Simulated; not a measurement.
# LuPd: response to strain, displacements and fields, part 3 of 4

The task, for LuPd: find the equilibrium cell, relax to small forces and stress, get the zone-centre modes and compute the elastic constants.

DFT LDA, scalar-relativistic, plane waves, PAW. The steps go on from the part before.

### Step 4. Relaxing to 0.001 eV/Å, with the smearing for a metal

Response functions are second derivatives at a minimum, so forces and stress are first brought close to zero on the mesh and occupations that the response runs use.

input.yaml reads:

```yaml
crystal:
  lattice:
    - [3.3494423297, 0.0, 0.0]
    - [0.0, 3.3494423297, 0.0]
    - [0.0, 0.0, 3.3494423297]
  atoms:
    - { symbol: Lu, position: [0.0, 0.0, 0.0] }
    - { symbol: Pd, position: [0.5, 0.5, 0.5] }
basis:
  ecutwfc: 420
kpoints:
  mp_grid: { grid: [12, 12, 12] }
hamiltonian:
  xc: lda
scf:
  occupations: { method: fermi_dirac, width: 0.15 }
output:
  forces: true
  stress: true
  eigenvalues: true
relax:
  adjacent_minimum: "off"
  f_tol: 0.001
  max_steps: 60
  cell: { stress_tol: 0.01 }
```

Launch:

```sh
> dft run input.yaml --threads 1 --pin off --max-ram 2560MiB --backend cpu --events-out ev --progress --plain --runs-dir out
```

Output:

```text
Warning: RAYON_NUM_THREADS=1 ignored (pool sized by the plan → 1); use --threads N
band count auto-derived: 27 (N_el = 43.0; filled up to band 22; 26 by the electrons, moments and atoms)
Engine: dft, x86_64-unknown-linux-gnu
Pseudopotentials: kind: paw
Pseudopotential: Lu, paw, valence charge 25, recommended cutoff 420 eV (normal), Lu.paw
Pseudopotential: Pd, paw, valence charge 18, recommended cutoff 420 eV (normal), Pd.paw
Functional definition: SPW92
  exchange = slater_x
  correlation = pw_c
Crystal: 2 atoms, lattice volume = 37.577 Å³
Basis set: ecut = 420 eV, 739 PW (Γ)
Bands: 27, of which v1, the nominal top of the filled ones, is band 22 counted from 1 (21 counted from 0)
Symmetry: 48 space group operations
Space group: Pm-3m (ITA 221), of the structure as read, at distance tolerance 3.3e-5 Å
k-points: 84 of 1728
Non-local potential: Lu, projectors of the file, l = 0: 3, l = 1: 2, l = 2: 2, l = 3: 3
Non-local potential: Pd, projectors of the file, l = 0: 2, l = 1: 2, l = 2: 2, l = 3: 1
PAW form: soft (Blöchl's): semilocal exchange-correlation on the pseudo side does not see the compensation charge
PAW frozen core: Lu, regenerated for the run's functional, and the local potential with it (the file was generated under x = pbe(κ = 0.804, μ = 0.2195149727645171), c = pbe(β = 0.06672455060314922))
PAW frozen core: Pd, regenerated for the run's functional, and the local potential with it (the file was generated under x = pbe(κ = 0.804, μ = 0.2195149727645171), c = pbe(β = 0.06672455060314922))
PAW one-centre angular grid: Lu, 590 points (default); XC on 64 Gauss nodes
PAW one-centre angular grid: Pd, 590 points (default); XC on 64 Gauss nodes
Initial density: superposition of atomic densities (neutral atoms: chi_scale 0, normalization atom), corrected by the library's trained network
Initial wavefunctions: pseudopotential atomic-orbital guess
Functional: x = slater, c = lda
SCF iter   1: F=—  HF=-21339.490913 eV  |F-HF|=—  |Δ(HF+E_count)|=         —  Δρ=1.39e-2  dr2=9.66e-2  ethr=1.77e-3  ⟨swp⟩=5.8  Hψ=11124  notcnv=0
preconditioner: auto → Kerker (q_TF=auto, 2.790 Å⁻¹)  [metal: Δε(μ)=0.051 eV  Ē_g=12.115 eV  σ=0.150 eV  W_gap=0.08  n_scr=18 (ndim 8)  ℏωp=34.8 eV  f_vac=0.000  D(μ)=1.09/eV (n_scr^D=6)]
SCF iter   2: F=—  HF=-21339.472866 eV  |F-HF|=—  |Δ(HF+E_count)|=   1.80e-2  Δρ=4.02e-3  dr2=2.74e-3  ethr=2.25e-4  ⟨swp⟩=2.5  Hψ=4990  notcnv=0
SCF iter   3: F=—  HF=-21339.471861 eV  |F-HF|=—  |Δ(HF+E_count)|=   1.00e-3  Δρ=2.25e-3  dr2=9.06e-4  ethr=6.38e-6  ⟨swp⟩=3.1  Hψ=4681  notcnv=0
SCF iter   4: F=—  HF=-21339.471630 eV  |F-HF|=—  |Δ(HF+E_count)|=   2.31e-4  Δρ=1.46e-3  dr2=3.91e-4  ethr=2.11e-6  ⟨swp⟩=2.7  Hψ=4721  notcnv=0
SCF iter   5: F=—  HF=-21339.471575 eV  |F-HF|=—  |Δ(HF+E_count)|=   5.47e-5  Δρ=3.46e-4  dr2=4.41e-5  ethr=9.10e-7  ⟨swp⟩=2.3  Hψ=4027  notcnv=0
SCF iter   6: F=—  HF=-21339.471572 eV  |F-HF|=—  |Δ(HF+E_count)|=   3.79e-6  Δρ=1.21e-4  dr2=4.17e-6  ethr=1.03e-7  ⟨swp⟩=2.1  Hψ=3467  notcnv=0
SCF iter   7: F=-21339.471570 eV  HF=-21339.471571 eV  |F-HF|=4.93e-8  |Δ(HF+E_count)|=   1.11e-6  Δρ=1.21e-5  dr2=7.05e-8  ethr=2.33e-10  ⟨swp⟩=8.5  Hψ=17078  notcnv=0
SCF 1 converged in 7 iterations: F = -21339.471570 eV  dr2 = 7.05e-8
relax step   1: F+E_penalty+E_count = -21339.47157046 eV  Δ(F+E_penalty+E_count) = +0.000e0 eV  max|allowed force component| = 4.523e-29 eV/Å  Δτ_max = 0.0000 Å  P = +0.037 GPa  Ω = 37.577 Å³  (7 SCF iters, dr2 threshold 1.00e-7 eV, accepted)
Crystal: 2 atoms, lattice volume = 37.607 Å³
Initial density: handed on by an earlier stage of this run
Initial wavefunctions: those handed on with the density
iter 1 solved again at ethr=9.04e-8 eV; its pass at ethr=3.10e-3 eV (dr2=3.89e-5 eV) is discarded
SCF iter   1: F=—  HF=-21339.471567 eV  |F-HF|=—  |Δ(HF+E_count)|=         —  Δρ=2.51e-4  dr2=4.26e-5  ethr=9.04e-8  ⟨swp⟩=2.1  Hψ=10771  notcnv=0
preconditioner: auto → Kerker (q_TF=auto, 2.790 Å⁻¹)  [metal: Δε(μ)=0.052 eV  Ē_g=12.110 eV  σ=0.150 eV  W_gap=0.09  n_scr=18 (ndim 8)  ℏωp=34.8 eV  f_vac=0.000  D(μ)=1.05/eV (n_scr^D=6)]
SCF iter   2: F=—  HF=-21339.471562 eV  |F-HF|=—  |Δ(HF+E_count)|=   4.48e-6  Δρ=7.84e-5  dr2=1.70e-6  ethr=9.04e-8  ⟨swp⟩=2.0  Hψ=2754  notcnv=0
SCF iter   3: F=—  HF=-21339.471559 eV  |F-HF|=—  |Δ(HF+E_count)|=   2.95e-6  Δρ=4.81e-5  dr2=7.63e-7  ethr=3.95e-9  ⟨swp⟩=2.4  Hψ=4003  notcnv=0
SCF iter   4: F=—  HF=-21339.471559 eV  |F-HF|=—  |Δ(HF+E_count)|=   9.13e-8  Δρ=2.11e-5  dr2=1.25e-7  ethr=1.77e-9  ⟨swp⟩=3.1  Hψ=5014  notcnv=0
SCF iter   5: F=—  HF=-21339.471559 eV  |F-HF|=—  |Δ(HF+E_count)|=   1.56e-7  Δρ=7.32e-6  dr2=1.75e-8  ethr=2.90e-10  ⟨swp⟩=3.0  Hψ=4680  notcnv=0
SCF iter   6: F=—  HF=-21339.471559 eV  |F-HF|=—  |Δ(HF+E_count)|=   5.38e-9  Δρ=1.06e-5  dr2=3.80e-8  ethr=8.13e-12  ⟨swp⟩=7.6  Hψ=13638  notcnv=0
SCF iter   7: F=—  HF=-21339.471559 eV  |F-HF|=—  |Δ(HF+E_count)|=   6.53e-9  Δρ=5.79e-6  dr2=1.07e-8  ethr=4.08e-11  ⟨swp⟩=2.4  Hψ=3307  notcnv=0
SCF iter   8: F=-21339.471559 eV  HF=-21339.471559 eV  |F-HF|=9.13e-10  |Δ(HF+E_count)|=   2.47e-9  Δρ=1.49e-6  dr2=7.19e-10  ethr=8.13e-12  ⟨swp⟩=5.8  Hψ=10351  notcnv=0
SCF 2 converged in 8 iterations: F = -21339.471559 eV  dr2 = 7.19e-10
relax step   2: F+E_penalty+E_count = -21339.47155894 eV  Δ(F+E_penalty+E_count) = +1.152e-5 eV  max|allowed force component| = 7.133e-30 eV/Å  Δτ_max = 0.0000 Å  P = -0.062 GPa  Ω = 37.607 Å³  energy of the carried Pulay correction = -9.273e-6 eV  (8 SCF iters, dr2 threshold 3.49e-9 eV, rejected (line search))
Crystal: 2 atoms, lattice volume = 37.588 Å³
iter 1 solved again at ethr=3.79e-8 eV; its pass at ethr=3.10e-3 eV (dr2=1.63e-5 eV) is discarded
SCF iter   1: F=—  HF=-21339.471572 eV  |F-HF|=—  |Δ(HF+E_count)|=         —  Δρ=1.61e-4  dr2=1.78e-5  ethr=3.79e-8  ⟨swp⟩=2.0  Hψ=10719  notcnv=0
preconditioner: auto → Kerker (q_TF=auto, 2.790 Å⁻¹)  [metal: Δε(μ)=0.052 eV  Ē_g=12.112 eV  σ=0.150 eV  W_gap=0.09  n_scr=18 (ndim 8)  ℏωp=34.8 eV  f_vac=0.000  D(μ)=1.05/eV (n_scr^D=6)]
SCF iter   2: F=—  HF=-21339.471572 eV  |F-HF|=—  |Δ(HF+E_count)|=   5.91e-9  Δρ=5.01e-5  dr2=7.34e-7  ethr=3.79e-8  ⟨swp⟩=2.0  Hψ=2752  notcnv=0
SCF iter   3: F=—  HF=-21339.471568 eV  |F-HF|=—  |Δ(HF+E_count)|=   3.25e-6  Δρ=3.07e-5  dr2=3.34e-7  ethr=1.71e-9  ⟨swp⟩=2.4  Hψ=3928  notcnv=0
SCF iter   4: F=—  HF=-21339.471568 eV  |F-HF|=—  |Δ(HF+E_count)|=   4.27e-8  Δρ=1.44e-5  dr2=5.82e-8  ethr=7.77e-10  ⟨swp⟩=3.0  Hψ=4838  notcnv=0
SCF iter   5: F=—  HF=-21339.471568 eV  |F-HF|=—  |Δ(HF+E_count)|=   6.81e-8  Δρ=5.03e-6  dr2=7.83e-9  ethr=1.35e-10  ⟨swp⟩=3.0  Hψ=4676  notcnv=0
SCF iter   6: F=—  HF=-21339.471568 eV  |F-HF|=—  |Δ(HF+E_count)|=   1.32e-9  Δρ=6.56e-6  dr2=1.44e-8  ethr=1.82e-11  ⟨swp⟩=3.2  Hψ=5284  notcnv=0
SCF iter   7: F=—  HF=-21339.471568 eV  |F-HF|=—  |Δ(HF+E_count)|=   2.56e-9  Δρ=3.41e-6  dr2=3.68e-9  ethr=1.82e-11  ⟨swp⟩=2.4  Hψ=3527  notcnv=0
SCF iter   8: F=—  HF=-21339.471568 eV  |F-HF|=—  |Δ(HF+E_count)|=  8.95e-10  Δρ=7.58e-7  dr2=1.84e-10  ethr=8.57e-12  ⟨swp⟩=2.5  Hψ=4125  notcnv=0
SCF iter   9: F=-21339.471568 eV  HF=-21339.471568 eV  |F-HF|=3.64e-12  |Δ(HF+E_count)|=  6.91e-11  Δρ=5.04e-8  dr2=6.54e-13  ethr=1.00e-12  ⟨swp⟩=7.1  Hψ=16850  notcnv=0
SCF 3 converged in 9 iterations: F = -21339.471568 eV  dr2 = 6.54e-13
relax step   3: F+E_penalty+E_count = -21339.47156837 eV  Δ(F+E_penalty+E_count) = +2.087e-6 eV  max|allowed force component| = 6.179e-30 eV/Å  Δτ_max = 0.0000 Å  P = +0.000 GPa  Ω = 37.588 Å³  energy of the carried Pulay correction = -3.490e-6 eV  (9 SCF iters, accepted)
Initial wavefunctions: pseudopotential atomic-orbital guess (no wavefunctions were taken with the density)
iter 1 solved again at ethr=4.75e-8 eV; its pass at ethr=3.10e-3 eV (dr2=2.04e-5 eV) is discarded
SCF iter   1: F=—  HF=-21339.471566 eV  |F-HF|=—  |Δ(HF+E_count)|=         —  Δρ=9.95e-7  dr2=7.08e-11  ethr=4.75e-8  ⟨swp⟩=5.5  Hψ=21133  notcnv=0
eigensolver tolerance schedule: the retry pair's looser diagonalisation over-reported the residual by 288494.82 of it (diagonalisation noise at an unbounded share of the residual, at the tolerance the schedule requests for it); recorded, not acted on — ethr = c·dr2/N_el stays at c = 1.0e-1
SCF iter   2: F=—  HF=-21339.471568 eV  |F-HF|=—  |Δ(HF+E_count)|=   1.94e-6  Δρ=4.74e-7  dr2=1.59e-11  ethr=1.65e-13 (applied; sched 1.00e-12)  ⟨swp⟩=6.0  Hψ=10427  notcnv=0
SCF iter   3: F=—  HF=-21339.471568 eV  |F-HF|=—  |Δ(HF+E_count)|=  1.09e-11  Δρ=3.27e-7  dr2=7.38e-12  ethr=3.69e-14 (applied; sched 1.00e-12)  ⟨swp⟩=2.7  Hψ=4425  notcnv=0
SCF iter   4: F=—  HF=-21339.471568 eV  |F-HF|=—  |Δ(HF+E_count)|=    0.00e0  Δρ=2.60e-7  dr2=4.55e-12  ethr=1.72e-14 (applied; sched 1.00e-12)  ⟨swp⟩=1.0  Hψ=2271  notcnv=0
SCF iter   5: F=-21339.471568 eV  HF=-21339.471568 eV  |F-HF|=0.00e0  |Δ(HF+E_count)|=  3.64e-12  Δρ=2.41e-8  dr2=5.93e-14  ethr=1.00e-12  ⟨swp⟩=6.9  Hψ=14950  notcnv=0
SCF 4 converged in 5 iterations: F = -21339.471568 eV  dr2 = 5.93e-14
relax step   4: F+E_penalty+E_count = -21339.47156837 eV  Δ(F+E_penalty+E_count) = +3.638e-12 eV  max|allowed force component| = 7.626e-30 eV/Å  Δτ_max = 0.0000 Å  P = +0.001 GPa  Ω = 37.588 Å³  stress off target by 5.40e-4 GPa  SCF on the basis re-selected at this cell (its energy is not comparable with the rows above)  (5 SCF iters)
basis re-selected at this cell: Δ(F+E_penalty+E_count) = +3.638e-12 eV, ΔP = +0.000 GPa vs the last step (what re-selecting the basis moved, of the pressure what is left beyond the Pulay correction that the steps carried, after the strain that the cell walked since its last selection, with what the two solves' SCF thresholds leave and, on support functions, any second-order correction that the steps lacked; it is no measure of the basis error at this ecutwfc). This SCF's stress stands 5.40e-4 GPa from its target on what of the cell is left free (relax.cell.stress_tol is 1.00e-2 GPa) and its largest allowed force component is 7.63e-30 eV/Å (relax.f_tol is 1.00e-3 eV/Å): within both
SCF converged after 5 iterations
Free energy (F): -21339.471568 eV
Harris-Foulkes:  -21339.471568 eV  (|F-HF|=0.00e0)
Internal energy: -21339.392888 eV  (E = F + TS)
E sigma→0 (E₀):  -21339.432228 eV
Entropy (-TS):   -0.078680 eV (-39.340 meV/atom)
Fermi energy:    18.859455 eV
--- Per-component energies (eV) ---
  E_band       = -48.494205
  E_kinetic    = 938.089559
  E_local      = -7875.802579  (includes V_loc(G=0)·N_el)
  E_nonlocal   = 809.610900
  E_hartree    = 3270.752057
  E_xc         = -386.423788
  E_vxc        = -472.281138  (∫ρ·V_xc dr)
  E_paw        = -10760.043298  (= ΣΔE_a)
  E_vpaw       = 10.384711  (= ΣTr[D̂ρ^β])
  E_aug_tail   = 0.000220  (compensation charges beyond the density's cutoff)
  E_ewald      = -7338.575327
  E_core_change = 2.999369  (= ΣΔE_core)
  E_smearing   = -0.078680  (= −TS)
  E_closure    = 0.000000  (closes the sum)
  Σ components = -21339.471568   (vs F -21339.471568, Δ=0.00e0)
--- Forces (eV/Å), atoms counted from 1 ---
  atom   1  Lu    -0.00000000    -0.00000000    -0.00000000
  atom   2  Pd     0.00000000    -0.00000000    -0.00000000
  max |Σ_I F_I| component: 9.47e-30 eV/Å
--- Stress (GPa, compression-positive) ---
        0.000540       0.000000      -0.000000
        0.000000       0.000540      -0.000000
       -0.000000      -0.000000       0.000540
  P = ⅓ Tr σ = 0.0005 GPa (0.005 kbar)
--- Band table (eV; the first three rows and the last of 84) ---
  k-point 0: bands = ["-65.9711", "-37.2511", "-31.7494", "-31.7494", "-31.7494", "-7.8213", "-7.8213", "-7.8213", "11.4438", "13.9334", "13.9334", "13.9334", "13.9472", "13.9472", "13.9472", "13.9661", "13.9661", "13.9783", "15.7990", "15.7990", "15.7990", "20.5512", "20.5512", "24.9333", "24.9333", "24.9333", "26.4244"]
  k-point 1: bands = ["-65.9710", "-37.2502", "-31.7507", "-31.7493", "-31.7493", "-7.8492", "-7.8197", "-7.8197", "11.5817", "13.8456", "13.9297", "13.9325", "13.9325", "13.9465", "13.9465", "13.9708", "14.0551", "14.0979", "15.7915", "15.7915", "15.8242", "20.4639", "20.5688", "24.2232", "24.2232", "24.8835", "25.9873"]
  k-point 2: bands = ["-65.9708", "-37.2477", "-31.7543", "-31.7488", "-31.7488", "-7.9244", "-7.8153", "-7.8153", "11.9823", "13.7779", "13.9167", "13.9228", "13.9228", "13.9512", "13.9520", "13.9520", "14.2651", "14.2917", "15.7728", "15.7728", "15.8929", "20.2204", "20.5297", "23.2094", "23.2094", "24.7478", "25.1554"]
  k-point 83: bands = ["-65.9680", "-37.2048", "-31.7684", "-31.7684", "-31.7684", "-8.1263", "-8.1263", "-8.1263", "13.8985", "13.9283", "13.9283", "13.9283", "13.9838", "13.9838", "13.9838", "15.0150", "15.0150", "15.0150", "16.7034", "16.7034", "17.4739", "17.4739", "17.4739", "23.4263", "26.1880", "26.1880", "27.1462"]
--- Relaxed structure (3 steps of the walk, 2 accepted, 1 SCFs on fresh bases) ---
  F+E_penalty+E_count = -21339.47156837 eV   max|allowed force component| = 7.626e-30 eV/Å   (the final SCF, on the basis selected at the relaxed cell)
  cell:  # Å, volume = 37.5880 Å³
    - [3.349781800944588, 8.024708101613482e-36, -8.024708101613482e-36]
    - [8.024708101613482e-36, 3.349781800944588, -8.024708101613482e-36]
    - [-8.024708101613482e-36, -8.024708101613482e-36, 3.349781800944588]
  atoms:
    - { symbol: Lu, position: [1.3073990443678643e-47, -1.0894992036398867e-48, -3.65755965210328e-99] }
    - { symbol: Pd, position: [0.5, 0.5, 0.5] }
```

Run time: 12 s. Hardware: 1 thread of an x86-64 CPU, shared host; peak memory 0.4 GiB.

The steps of the relaxation:

| step | E - E(step 1) (eV/cell) | largest force component (eV/Å) | pressure (GPa) | volume (Å³) |
| --- | --- | --- | --- | --- |
| 1 | 0.0000 | 0.0000 | 0.04 | 37.58 |
| 2 | 0.0000 | 0.0000 | -0.06 | 37.61 |
| 3 | 0.0000 | 0.0000 | 0.00 | 37.59 |
| 4 | 0.0000 | 0.0000 | 0.00 | 37.59 |

Step 1 is the start. Step 4 repeats the geometry before it on a plane-wave basis chosen anew for that cell, so its energy need not be comparable with the rows above. Step 2 was tried and not accepted.

|  | before | after | change |
| --- | --- | --- | --- |
| a (Å) | 3.349 | 3.350 | 0.0 % |
| b (Å) | 3.349 | 3.350 | 0.0 % |
| c (Å) | 3.349 | 3.350 | 0.0 % |
| volume (Å³/atom) | 18.79 | 18.79 | 0.0 % |
| shortest distance (Å) | 2.901 | 2.901 | 0.0 % |
| space group (0.01 Å) | Pm-3m | Pm-3m | same |

The run keeps the 48 symmetry operations of the start, so it could not have lowered the symmetry.

### Step 5. Phonons at the zone centre

input.yaml reads:

```yaml
crystal:
  lattice:
    - [3.3497818009, 0.0, 0.0]
    - [0.0, 3.3497818009, 0.0]
    - [0.0, 0.0, 3.3497818009]
  atoms:
    - { symbol: Lu, position: [0.0, 0.0, 0.0] }
    - { symbol: Pd, position: [0.5, 0.5, 0.5] }
basis:
  ecutwfc: 420
kpoints:
  mp_grid: { grid: [12, 12, 12] }
hamiltonian:
  xc: lda
scf:
  occupations: { method: fermi_dirac, width: 0.15 }
output:
  eigenvalues: true
phonons:
  method: dfpt
  eigenvectors: true
```

Launch:

```sh
> dft run input.yaml --threads 1 --pin off --max-ram 2560MiB --backend cpu --events-out ev --progress --plain --runs-dir out
```

Output, cut to the lines that bear on the results:

```text
Warning: RAYON_NUM_THREADS=1 ignored (pool sized by the plan → 1); use --threads N
band count auto-derived: 27 (N_el = 43.0; filled up to band 22; 26 by the electrons, moments and atoms)
[...]
[... 4 set-up lines as earlier in the session ...]
[...]
  k mesh reduced under 8 symmetry operations, with k and −k counted as one. Each operation leaves every solved perturbation unchanged. A smaller set is not used because it would not reduce the number of displacements times k-points to solve
  ASR residual: 8.947e-4 → 0.000e0 eV/Å²; symmetrization residual: 5.243e-6 eV/Å²
  ASR residual per site (eV/Å²): 8.95e-4 7.24e-4
  Γ frequencies (cm⁻¹): 0.00 0.00 0.00 118.40 118.40 118.40
  non-analytic LO–TO correction: not included (Born effective charges unavailable; polar crystals: no LO–TO splitting at Γ)
```

Run time: 30 s. Hardware: 1 thread of an x86-64 CPU, shared host; peak memory 0.85 GiB.

The optical modes at Γ, the three translations left out (i: imaginary):

| cm⁻¹ | THz | modes |
| --- | --- | --- |
| 118 | 3.55 | 3 |

Displacements in the lowest optical mode (118 cm⁻¹), eigenvector over the root of the mass, scaled so that the longest move is 1. It is one member of a degenerate level, so its direction within the level is arbitrary.

| atom | x | y | z |
| --- | --- | --- | --- |
| Lu1 | 0.00 | -0.10 | -0.60 |
| Pd2 | 0.00 | 0.16 | 0.99 |

(Part 3 of 4 ends here.)
